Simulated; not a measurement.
# GeCP (doublet): PBE, r2SCAN, PBE0, B3LYP, CAM-B3LYP, wB97M-V, B2PLYP, RPA-PBE over vertical spin and charge gaps, cc-pVTZ, part 2 of 3

Gaussian basis; cc-pVTZ, all electrons in the functionals, frozen cores in the correlation of double hybrids and RPA.

## (15) B3LYP, charge 0, quartet

in.yaml reads:

```yaml
crystal:
  periodic: [false, false, false]
  atoms:
    - {symbol: Ge, position_ang: [0.000000, 0.000000, 1.762900]}
    - {symbol: C, position_ang: [0.000000, 0.000000, -0.094700]}
    - {symbol: P, position_ang: [0.000000, 0.000000, -1.668200]}
basis:
  gaussian: {orbitals: cc-pVTZ}
magnetization: {spin_polarized: true, initial_magnetization: 3}
hamiltonian: {xc: {name: B3LYP}}
```

Command:

```bash
$ dft run in.yaml --threads 2 --pin off --events-out ev --progress --plain --max-ram 16896MiB --backend cuda --devices 0, --max-vram 18GiB
```

The log of the run (excerpt; [...] marks lines left out):

```text
Functional definition: B3LYP
  name "B3LYP"
  cite "Stephens, Devlin, Chabalowski & Frisch, J. Phys. Chem. 98, 11623 (1994) doi:10.1021/j100096a001"
  cite "Becke, Phys. Rev. A 38, 3098 (1988) doi:10.1103/PhysRevA.38.3098"
  cite "Lee, Yang & Parr, Phys. Rev. B 37, 785 (1988) doi:10.1103/PhysRevB.37.785"
  cite "Vosko, Wilk & Nusair, Can. J. Phys. 58, 1200 (1980) doi:10.1139/p80-159"
[...]
846 factors; their error is unknown
[...]
mean field -66842.28391053 eV, -2456.4086263847 hartree, gradient 1.9e-6 eV, S^2 3.787919; 3 other end points of the search recorded, 0 dependent functions left out
reference -66842.28410967 eV, -2456.4086337029 hartree; 28, 25 occupied and 79, 82 virtual orbitals, 846 factors
Total energy: -66842.28410967 eV, -2456.4086337029 hartree
```

Run time: 3.9 s. Hardware: 1 × H100 (card shared with other runs) with 2 threads of AMD EPYC 7R13, shared host; peak host memory 0.77 GiB.

From the report: ⟨S²⟩ of the determinant 3.788 (pure quartet: 3.75).

From charge 0, doublet: +245.4 kJ/mol.

## (16) B3LYP, charge 1, singlet

in.yaml, as its differences from that of step 15:

```diff
@@ -8,3 +8,4 @@
   gaussian: {orbitals: cc-pVTZ}
-magnetization: {spin_polarized: true, initial_magnetization: 3}
+total_charge: 1
+magnetization: {spin_polarized: true, initial_magnetization: 0}
 hamiltonian: {xc: {name: B3LYP}}
```

Command:

```bash
$ dft run in.yaml --threads 1 --pin off --events-out ev --progress --plain --max-ram 2816MiB --backend cpu
```

The log of the run (excerpt; [...] marks lines left out):

```text
Functional definition: B3LYP
  name "B3LYP"
  cite "Stephens, Devlin, Chabalowski & Frisch, J. Phys. Chem. 98, 11623 (1994) doi:10.1021/j100096a001"
  cite "Becke, Phys. Rev. A 38, 3098 (1988) doi:10.1103/PhysRevA.38.3098"
  cite "Lee, Yang & Parr, Phys. Rev. B 37, 785 (1988) doi:10.1103/PhysRevB.37.785"
  cite "Vosko, Wilk & Nusair, Can. J. Phys. 58, 1200 (1980) doi:10.1139/p80-159"
[...]
846 factors; their error is unknown
[...]
mean field -66837.59750570 eV, -2456.2364041838 hartree, gradient 1.7e-5 eV, S^2 0.000000; 1 other end points of the search recorded, 0 dependent functions left out
reference -66837.59771176 eV, -2456.2364117563 hartree; 26, 26 occupied and 81, 81 virtual orbitals, 846 factors
Total energy: -66837.59771176 eV, -2456.2364117563 hartree
```

Run time: 5.5 s. Hardware: 1 thread of AMD EPYC 7R13, shared host; peak memory 0.26 GiB.

From the report: ⟨S²⟩ of the determinant 0.000 (pure singlet: 0.00).

From charge 0, doublet: +697.5 kJ/mol.

## (17) B3LYP, charge 1, triplet

in.yaml, as its differences from that of step 16:

```diff
@@ -9,3 +9,3 @@
 total_charge: 1
-magnetization: {spin_polarized: true, initial_magnetization: 0}
+magnetization: {spin_polarized: true, initial_magnetization: 2}
 hamiltonian: {xc: {name: B3LYP}}
```

Command:

```bash
$ dft run in.yaml --threads 2 --pin off --events-out ev --progress --plain --max-ram 16896MiB --backend cuda --devices 0, --max-vram 18GiB
```

The log of the run (excerpt; [...] marks lines left out):

```text
Functional definition: B3LYP
  name "B3LYP"
  cite "Stephens, Devlin, Chabalowski & Frisch, J. Phys. Chem. 98, 11623 (1994) doi:10.1021/j100096a001"
  cite "Becke, Phys. Rev. A 38, 3098 (1988) doi:10.1103/PhysRevA.38.3098"
  cite "Lee, Yang & Parr, Phys. Rev. B 37, 785 (1988) doi:10.1103/PhysRevB.37.785"
  cite "Vosko, Wilk & Nusair, Can. J. Phys. 58, 1200 (1980) doi:10.1139/p80-159"
[...]
846 factors; their error is unknown
[...]
mean field -66834.99006887 eV, -2456.1405826474 hartree, gradient 2.6e-6 eV, S^2 2.006426; 8 other end points of the search recorded, 0 dependent functions left out
reference -66834.99027557 eV, -2456.1405902437 hartree; 27, 25 occupied and 80, 82 virtual orbitals, 846 factors
Total energy: -66834.99027557 eV, -2456.1405902437 hartree
```

Run time: 10 s. Hardware: 1 × H100 (card shared with other runs) with 2 threads of AMD EPYC 7R13, shared host; peak host memory 0.78 GiB.

From the report: ⟨S²⟩ of the determinant 2.006 (pure triplet: 2.00).

From charge 0, doublet: +949.1 kJ/mol.

## (18) CAM-B3LYP, charge 0, doublet

in.yaml, as its differences from that of step 17:

```diff
@@ -8,4 +8,3 @@
   gaussian: {orbitals: cc-pVTZ}
-total_charge: 1
-magnetization: {spin_polarized: true, initial_magnetization: 2}
-hamiltonian: {xc: {name: B3LYP}}
+magnetization: {spin_polarized: true, initial_magnetization: 1}
+hamiltonian: {xc: {name: CAM-B3LYP}}
```

Same command.

The log of the run (excerpt; [...] marks lines left out):

```text
Functional definition: CAM-B3LYP
  name "CAM-B3LYP"
  cite "Yanai, Tew & Handy, Chem. Phys. Lett. 393, 51 (2004) doi:10.1016/j.cplett.2004.06.011"
  cite "Iikura, Tsuneda, Yanai & Hirao, J. Chem. Phys. 115, 3540 (2001) doi:10.1063/1.1383587"
  cite "Becke, Phys. Rev. A 38, 3098 (1988) doi:10.1103/PhysRevA.38.3098"
  cite "Lee, Yang & Parr, Phys. Rev. B 37, 785 (1988) doi:10.1103/PhysRevB.37.785"
[...]
  # Exact exchange under (alpha + beta erf(omega r))/r, Becke's under what is left of 1/r.
[...]
839 factors; their error is unknown
173 factors; integrals over basis functions are off by at most 9.5e-5 eV
[...]
mean field -66845.75847849 eV, -2456.5363144019 hartree, gradient 3.1e-5 eV, S^2 0.787203; 2 other end points of the search recorded, 0 dependent functions left out
reference -66845.75857315 eV, -2456.5363178808 hartree; 27, 26 occupied and 80, 81 virtual orbitals, 839 factors
Total energy: -66845.75857315 eV, -2456.5363178808 hartree
```

It took 4.3 s on 1 × H100 (card shared with other runs) with 2 threads of AMD EPYC 7R13, shared host; peak host memory 0.78 GiB.

From the report: ⟨S²⟩ of the determinant 0.787 (pure doublet: 0.75).

## (19) CAM-B3LYP, charge 1, triplet

in.yaml, as its differences from that of step 18:

```diff
@@ -8,3 +8,4 @@
   gaussian: {orbitals: cc-pVTZ}
-magnetization: {spin_polarized: true, initial_magnetization: 1}
+total_charge: 1
+magnetization: {spin_polarized: true, initial_magnetization: 2}
 hamiltonian: {xc: {name: CAM-B3LYP}}
```

The command is unchanged.

The log of the run (excerpt; [...] marks lines left out):

```text
Functional definition: CAM-B3LYP
  name "CAM-B3LYP"
  cite "Yanai, Tew & Handy, Chem. Phys. Lett. 393, 51 (2004) doi:10.1016/j.cplett.2004.06.011"
  cite "Iikura, Tsuneda, Yanai & Hirao, J. Chem. Phys. 115, 3540 (2001) doi:10.1063/1.1383587"
  cite "Becke, Phys. Rev. A 38, 3098 (1988) doi:10.1103/PhysRevA.38.3098"
  cite "Lee, Yang & Parr, Phys. Rev. B 37, 785 (1988) doi:10.1103/PhysRevB.37.785"
[...]
  # Exact exchange under (alpha + beta erf(omega r))/r, Becke's under what is left of 1/r.
[...]
839 factors; their error is unknown
173 factors; integrals over basis functions are off by at most 9.5e-5 eV
[...]
mean field -66835.95646125 eV, -2456.1760969125 hartree, gradient 7.6e-6 eV, S^2 2.006845; 4 other end points of the search recorded, 0 dependent functions left out
reference -66835.95656135 eV, -2456.1761005910 hartree; 27, 25 occupied and 80, 82 virtual orbitals, 839 factors
Total energy: -66835.95656135 eV, -2456.1761005910 hartree
```

Wall time 3 s (1 × H100 (card shared with other runs) with 2 threads of AMD EPYC 7R13, shared host); peak host memory 0.79 GiB.

From the report: ⟨S²⟩ of the determinant 2.007 (pure triplet: 2.00).

From charge 0, doublet: +945.8 kJ/mol.

## (20) wB97M-V, charge 0, doublet

in.yaml, as its differences from that of step 19:

```diff
@@ -8,4 +8,4 @@
   gaussian: {orbitals: cc-pVTZ}
-total_charge: 1
-magnetization: {spin_polarized: true, initial_magnetization: 2}
-hamiltonian: {xc: {name: CAM-B3LYP}}
+magnetization: {spin_polarized: true, initial_magnetization: 1}
+hamiltonian: {xc: {name: wB97M-V}}
+output: {orbitals: {seedname: orbitals}}
```

The command is unchanged.

The log of the run (excerpt; [...] marks lines left out):

```text
Functional definition: wB97M-V
  name "wB97M-V"
  cite "Mardirossian & Head-Gordon, J. Chem. Phys. 144, 214110 (2016) doi:10.1063/1.4952647"
  cite "Becke, J. Chem. Phys. 107, 8554 (1997) doi:10.1063/1.475007"
  cite "Vydrov & Van Voorhis, J. Chem. Phys. 133, 244103 (2010) doi:10.1063/1.3521275"
  # Of w^i u^j: cxij and so on, Table III.
[...]
  gx(w, u) = 1 - cx + cx01*u + cx10*w
[...]
      + integral(e_c_pw_mod_opposite_spin*gos(b97_w_opposite, b97_u_opposite)) + vv10(b, c)
836 factors; their error is unknown
153 factors; integrals over basis functions are off by at most 1.2e-4 eV
[...]
mean field -66839.14095549 eV, -2456.2931249175 hartree, gradient 1.2e-5 eV, S^2 0.775750; 0 other end points of the search recorded, 0 dependent functions left out
reference -66839.14098919 eV, -2456.2931261559 hartree; 27, 26 occupied and 80, 81 virtual orbitals, 836 factors
Total energy: -66839.14098919 eV, -2456.2931261559 hartree
```

It took 6.5 s on 1 × H100 (card shared with other runs) with 2 threads of AMD EPYC 7R13, shared host; peak host memory 0.84 GiB.

From the report: ⟨S²⟩ of the determinant 0.776 (pure doublet: 0.75).

## (21) wB97M-V, charge 0, quartet

in.yaml, as its differences from that of step 20:

```diff
@@ -8,4 +8,4 @@
   gaussian: {orbitals: cc-pVTZ}
-magnetization: {spin_polarized: true, initial_magnetization: 1}
+magnetization: {spin_polarized: true, initial_magnetization: 3}
 hamiltonian: {xc: {name: wB97M-V}}
-output: {orbitals: {seedname: orbitals}}
+output: {forces: true, orbitals: {seedname: orbitals}}
```

Launched as before.

The log of the run:

```text
Functional definition: wB97M-V
  name "wB97M-V"
  cite "Mardirossian & Head-Gordon, J. Chem. Phys. 144, 214110 (2016) doi:10.1063/1.4952647"
  cite "Becke, J. Chem. Phys. 107, 8554 (1997) doi:10.1063/1.475007"
  cite "Vydrov & Van Voorhis, J. Chem. Phys. 133, 244103 (2010) doi:10.1063/1.3521275"
  # Of w^i u^j: cxij and so on, Table III.
  parameter omega = 0.3/bohr
  parameter cx = 0.15
  parameter cx01 = 1.007
  parameter cx10 = 0.259
  parameter css00 = 0.443
  parameter css04 = -1.437
  parameter css10 = -4.535
  parameter css20 = -3.390
  parameter css43 = 4.278
  parameter cos00 = 1.000
  parameter cos10 = 1.358
  parameter cos20 = 2.924
  parameter cos21 = -8.812
  parameter cos60 = -1.390
  parameter cos61 = 9.142
  parameter b = 6.0
  parameter c = 0.01
  gx(w, u) = 1 - cx + cx01*u + cx10*w
  gss(w, u) = css00 + css04*u^4 + css10*w + css20*w^2 + css43*w^4*u^3
  gos(w, u) = cos00 + cos10*w + (cos20 + cos21*u)*w^2 + (cos60 + cos61*u)*w^6
  exchange = spin_sum(e_x_unif_sr(omega)*gx(b97_w, b97_u_x)) + cx*exact_x_sr(omega) + exact_x_lr(omega)
  correlation = spin_sum(e_c_pw_mod_same_spin*gss(b97_w, b97_u_same))
      + integral(e_c_pw_mod_opposite_spin*gos(b97_w_opposite, b97_u_opposite)) + vv10(b, c)
836 factors; their error is unknown
153 factors; integrals over basis functions are off by at most 1.2e-4 eV
mean field evaluation 1: about -66830.7706 eV, gradient 3.0e1 eV
mean field evaluation 2: about -66823.2416 eV, gradient 4.6e1 eV
mean field evaluation 4: about -66836.0018 eV, gradient 2.9e0 eV
mean field evaluation 8: about -66836.3274 eV, gradient 2.7e-1 eV
mean field evaluation 16: about -66836.5002 eV, gradient 8.5e-3 eV
mean field -66836.50016275 eV, -2456.1960775743 hartree, gradient 3.9e-5 eV, S^2 3.801741; 1 other end points of the search recorded, 0 dependent functions left out
the calculation of the forces begins
reference -66836.50019557 eV, -2456.1960787801 hartree; 28, 25 occupied and 79, 82 virtual orbitals, 836 factors
Total energy: -66836.50019557 eV, -2456.1960787801 hartree
Atom 0 at     0.000000     0.000000     1.762900 Å, force    -0.000000    -0.000000    -0.736909 eV/Å
Atom 1 at     0.000000     0.000000    -0.094700 Å, force     0.000000     0.000000     0.478362 eV/Å
Atom 2 at     0.000000     0.000000    -1.668200 Å, force    -0.000000    -0.000000     0.258547 eV/Å
Dipole moment:    -0.000000    -0.000000     0.199799 e Å
```

Wall time 5.5 s (1 × H100 (card shared with other runs) with 2 threads of AMD EPYC 7R13, shared host); peak host memory 0.85 GiB.

From the report: ⟨S²⟩ of the determinant 3.802 (pure quartet: 3.75).

From charge 0, doublet: +254.8 kJ/mol.

## (22) wB97M-V, charge 1, singlet

in.yaml, as its differences from that of step 21:

```diff
@@ -8,3 +8,4 @@
   gaussian: {orbitals: cc-pVTZ}
-magnetization: {spin_polarized: true, initial_magnetization: 3}
+total_charge: 1
+magnetization: {spin_polarized: true, initial_magnetization: 0}
 hamiltonian: {xc: {name: wB97M-V}}
```

Command:

```bash
$ dft run in.yaml --threads 1 --pin off --events-out ev --progress --plain --max-ram 2816MiB --backend cpu
```

The log of the run (excerpt; [...] marks lines left out):

```text
Functional definition: wB97M-V
  name "wB97M-V"
  cite "Mardirossian & Head-Gordon, J. Chem. Phys. 144, 214110 (2016) doi:10.1063/1.4952647"
  cite "Becke, J. Chem. Phys. 107, 8554 (1997) doi:10.1063/1.475007"
  cite "Vydrov & Van Voorhis, J. Chem. Phys. 133, 244103 (2010) doi:10.1063/1.3521275"
  # Of w^i u^j: cxij and so on, Table III.
[...]
  gx(w, u) = 1 - cx + cx01*u + cx10*w
[...]
reference -66832.03975472 eV, -2456.0321606025 hartree; 26, 26 occupied and 81, 81 virtual orbitals, 836 factors
Total energy: -66832.03975472 eV, -2456.0321606025 hartree
Atom 0 at     0.000000     0.000000     1.762900 Å, force     0.000000     0.000000    -0.150011 eV/Å
Atom 1 at     0.000000     0.000000    -0.094700 Å, force     0.000000     0.000000    -1.146062 eV/Å
Atom 2 at     0.000000     0.000000    -1.668200 Å, force    -0.000000    -0.000000     1.296073 eV/Å
Dipole moment:    -0.000000    -0.000000    -0.059336 e Å
```

It took 21 s on 1 thread of AMD EPYC 7R13, shared host; peak memory 0.4 GiB.

From the report: ⟨S²⟩ of the determinant 0.000 (pure singlet: 0.00).

From charge 0, doublet: +685.2 kJ/mol.

## (23) wB97M-V, charge 1, triplet

in.yaml, as its differences from that of step 22:

```diff
@@ -9,4 +9,4 @@
 total_charge: 1
-magnetization: {spin_polarized: true, initial_magnetization: 0}
+magnetization: {spin_polarized: true, initial_magnetization: 2}
 hamiltonian: {xc: {name: wB97M-V}}
-output: {forces: true, orbitals: {seedname: orbitals}}
+output: {orbitals: {seedname: orbitals}}
```

Command:

```bash
$ dft run in.yaml --threads 2 --pin off --events-out ev --progress --plain --max-ram 16896MiB --backend cuda --devices 0, --max-vram 18GiB
```

The log of the run (excerpt; [...] marks lines left out):

```text
Functional definition: wB97M-V
  name "wB97M-V"
  cite "Mardirossian & Head-Gordon, J. Chem. Phys. 144, 214110 (2016) doi:10.1063/1.4952647"
  cite "Becke, J. Chem. Phys. 107, 8554 (1997) doi:10.1063/1.475007"
  cite "Vydrov & Van Voorhis, J. Chem. Phys. 133, 244103 (2010) doi:10.1063/1.3521275"
  # Of w^i u^j: cxij and so on, Table III.
[...]
  gx(w, u) = 1 - cx + cx01*u + cx10*w
[...]
      + integral(e_c_pw_mod_opposite_spin*gos(b97_w_opposite, b97_u_opposite)) + vv10(b, c)
836 factors; their error is unknown
153 factors; integrals over basis functions are off by at most 1.2e-4 eV
[...]
mean field -66829.33485349 eV, -2455.9327573155 hartree, gradient 1.6e-6 eV, S^2 2.004204; 4 other end points of the search recorded, 0 dependent functions left out
reference -66829.33489012 eV, -2455.9327586619 hartree; 27, 25 occupied and 80, 82 virtual orbitals, 836 factors
Total energy: -66829.33489012 eV, -2455.9327586619 hartree
```

It took 14 s on 1 × H100 (card shared with other runs) with 2 threads of AMD EPYC 7R13, shared host; peak host memory 0.86 GiB.

From the report: ⟨S²⟩ of the determinant 2.004 (pure triplet: 2.00).

From charge 0, doublet: +946.1 kJ/mol.

## (24) B2PLYP, charge 0, doublet

in.yaml reads:

```yaml
crystal:
  periodic: [false, false, false]
  atoms:
    - {symbol: Ge, position_ang: [0.000000, 0.000000, 1.762900]}
    - {symbol: C, position_ang: [0.000000, 0.000000, -0.094700]}
    - {symbol: P, position_ang: [0.000000, 0.000000, -1.668200]}
basis:
  gaussian: {orbitals: cc-pVTZ}
magnetization: {spin_polarized: true, initial_magnetization: 1}
hamiltonian: {xc: {name: B2PLYP}}
correlation: {electrons: outside_noble_gas}
```

Launched as before.

The log of the run (excerpt; [...] marks lines left out):

```text
Functional definition: B2PLYP
  name "B2PLYP"
  cite "Grimme, J. Chem. Phys. 124, 034108 (2006) doi:10.1063/1.2148954"
  cite "Becke, Phys. Rev. A 38, 3098 (1988) doi:10.1103/PhysRevA.38.3098"
  cite "Lee, Yang & Parr, Phys. Rev. B 37, 785 (1988) doi:10.1103/PhysRevB.37.785"
[...]
669 factors; integrals over basis functions are off by at most 1.1e-3 eV
[...]
mean field -66824.39843528 eV, -2455.7513472925 hartree, gradient 6.0e-6 eV, S^2 0.823282; 3 other end points of the search recorded, 0 dependent functions left out
20 core orbitals not correlated: weight in the atoms' cores, before any rotation towards them, 0.999 or more for the frozen orbitals, at most 0.001 for the correlated occupied ones
reference -66824.39855900 eV, -2455.7513518390 hartree; 7, 6 occupied and 80, 81 virtual orbitals, 669 factors
second order -12.35564484 eV of doubles, -0.00000000 eV of singles
Total energy: -66827.73458310 eV, -2455.8739484637 hartree
```

It took 6.5 s on 1 × H100 (card shared with other runs) with 2 threads of AMD EPYC 7R13, shared host; peak host memory 0.75 GiB.

From the report: ⟨S²⟩ of the determinant 0.823 (pure doublet: 0.75).

## (25) B2PLYP, charge 0, quartet

in.yaml, as its differences from that of step 24:

```diff
@@ -8,3 +8,3 @@
   gaussian: {orbitals: cc-pVTZ}
-magnetization: {spin_polarized: true, initial_magnetization: 1}
+magnetization: {spin_polarized: true, initial_magnetization: 3}
 hamiltonian: {xc: {name: B2PLYP}}
```

Launched as before.

The log of the run (excerpt; [...] marks lines left out):

```text
Functional definition: B2PLYP
  name "B2PLYP"
  cite "Grimme, J. Chem. Phys. 124, 034108 (2006) doi:10.1063/1.2148954"
  cite "Becke, Phys. Rev. A 38, 3098 (1988) doi:10.1103/PhysRevA.38.3098"
  cite "Lee, Yang & Parr, Phys. Rev. B 37, 785 (1988) doi:10.1103/PhysRevB.37.785"
[...]
669 factors; integrals over basis functions are off by at most 1.1e-3 eV
[...]
mean field -66822.05432719 eV, -2455.6652029090 hartree, gradient 2.6e-6 eV, S^2 3.797606; 12 other end points of the search recorded, 0 dependent functions left out
20 core orbitals not correlated: weight in the atoms' cores, before any rotation towards them, 0.998 or more for the frozen orbitals, at most 0.001 for the correlated occupied ones
reference -66822.05445456 eV, -2455.6652075898 hartree; 8, 5 occupied and 79, 82 virtual orbitals, 669 factors
second order -10.83685962 eV of doubles, -0.00000000 eV of singles
Total energy: -66824.98040666 eV, -2455.7727343461 hartree
```

Wall time 3.6 s (1 × H100 (card shared with other runs) with 2 threads of AMD EPYC 7R13, shared host); peak host memory 0.75 GiB.

From the report: ⟨S²⟩ of the determinant 3.798 (pure quartet: 3.75).

From charge 0, doublet: +265.7 kJ/mol.

## (26) B2PLYP, charge 1, singlet

in.yaml, as its differences from that of step 25:

```diff
@@ -8,3 +8,4 @@
   gaussian: {orbitals: cc-pVTZ}
-magnetization: {spin_polarized: true, initial_magnetization: 3}
+total_charge: 1
+magnetization: {spin_polarized: true, initial_magnetization: 0}
 hamiltonian: {xc: {name: B2PLYP}}
```

Command:

```bash
$ dft run in.yaml --threads 1 --pin off --events-out ev --progress --plain --max-ram 2816MiB --backend cpu
```

The log of the run (excerpt; [...] marks lines left out):

```text
Functional definition: B2PLYP
  name "B2PLYP"
  cite "Grimme, J. Chem. Phys. 124, 034108 (2006) doi:10.1063/1.2148954"
  cite "Becke, Phys. Rev. A 38, 3098 (1988) doi:10.1103/PhysRevA.38.3098"
  cite "Lee, Yang & Parr, Phys. Rev. B 37, 785 (1988) doi:10.1103/PhysRevB.37.785"
[...]
669 factors; integrals over basis functions are off by at most 1.1e-3 eV
[...]
mean field -66817.37064169 eV, -2455.4930806416 hartree, gradient 4.0e-6 eV, S^2 0.000000; 7 other end points of the search recorded, 0 dependent functions left out
20 core orbitals not correlated: weight in the atoms' cores, before any rotation towards them, 0.999 or more for the frozen orbitals, at most 0.000 for the correlated occupied ones
reference -66817.37077156 eV, -2455.4930854141 hartree; 6, 6 occupied and 81, 81 virtual orbitals, 669 factors
second order -12.26755085 eV of doubles, -0.00000000 eV of singles
Total energy: -66820.68301028 eV, -2455.6148079422 hartree
```

Run time: 18 s. Hardware: 1 thread of AMD EPYC 7R13, shared host; peak memory 0.35 GiB.

From the report: ⟨S²⟩ of the determinant 0.000 (pure singlet: 0.00).

From charge 0, doublet: +680.4 kJ/mol.

## (27) B2PLYP, charge 1, triplet

in.yaml, as its differences from that of step 26:

```diff
@@ -9,3 +9,3 @@
 total_charge: 1
-magnetization: {spin_polarized: true, initial_magnetization: 0}
+magnetization: {spin_polarized: true, initial_magnetization: 2}
 hamiltonian: {xc: {name: B2PLYP}}
```

Command:

```bash
$ dft run in.yaml --threads 2 --pin off --events-out ev --progress --plain --max-ram 16896MiB --backend cuda --devices 0, --max-vram 18GiB
```

The log of the run (excerpt; [...] marks lines left out):

```text
Functional definition: B2PLYP
  name "B2PLYP"
  cite "Grimme, J. Chem. Phys. 124, 034108 (2006) doi:10.1063/1.2148954"
  cite "Becke, Phys. Rev. A 38, 3098 (1988) doi:10.1103/PhysRevA.38.3098"
  cite "Lee, Yang & Parr, Phys. Rev. B 37, 785 (1988) doi:10.1103/PhysRevB.37.785"
[...]
669 factors; integrals over basis functions are off by at most 1.1e-3 eV
[...]
mean field -66815.08479058 eV, -2455.4090771627 hartree, gradient 1.2e-6 eV, S^2 2.011140; 9 other end points of the search recorded, 0 dependent functions left out
20 core orbitals not correlated: weight in the atoms' cores, before any rotation towards them, 0.998 or more for the frozen orbitals, at most 0.001 for the correlated occupied ones
reference -66815.08492108 eV, -2455.4090819584 hartree; 7, 5 occupied and 80, 82 virtual orbitals, 669 factors
second order -10.20917089 eV of doubles, -0.00000000 eV of singles
Total energy: -66817.84139722 eV, -2455.5103805882 hartree
```

Run time: 14 s. Hardware: 1 × H100 (card shared with other runs) with 2 threads of AMD EPYC 7R13, shared host; peak host memory 0.76 GiB.

From the report: ⟨S²⟩ of the determinant 2.011 (pure triplet: 2.00).

From charge 0, doublet: +954.5 kJ/mol.

(Part 2 of 3 ends here.)
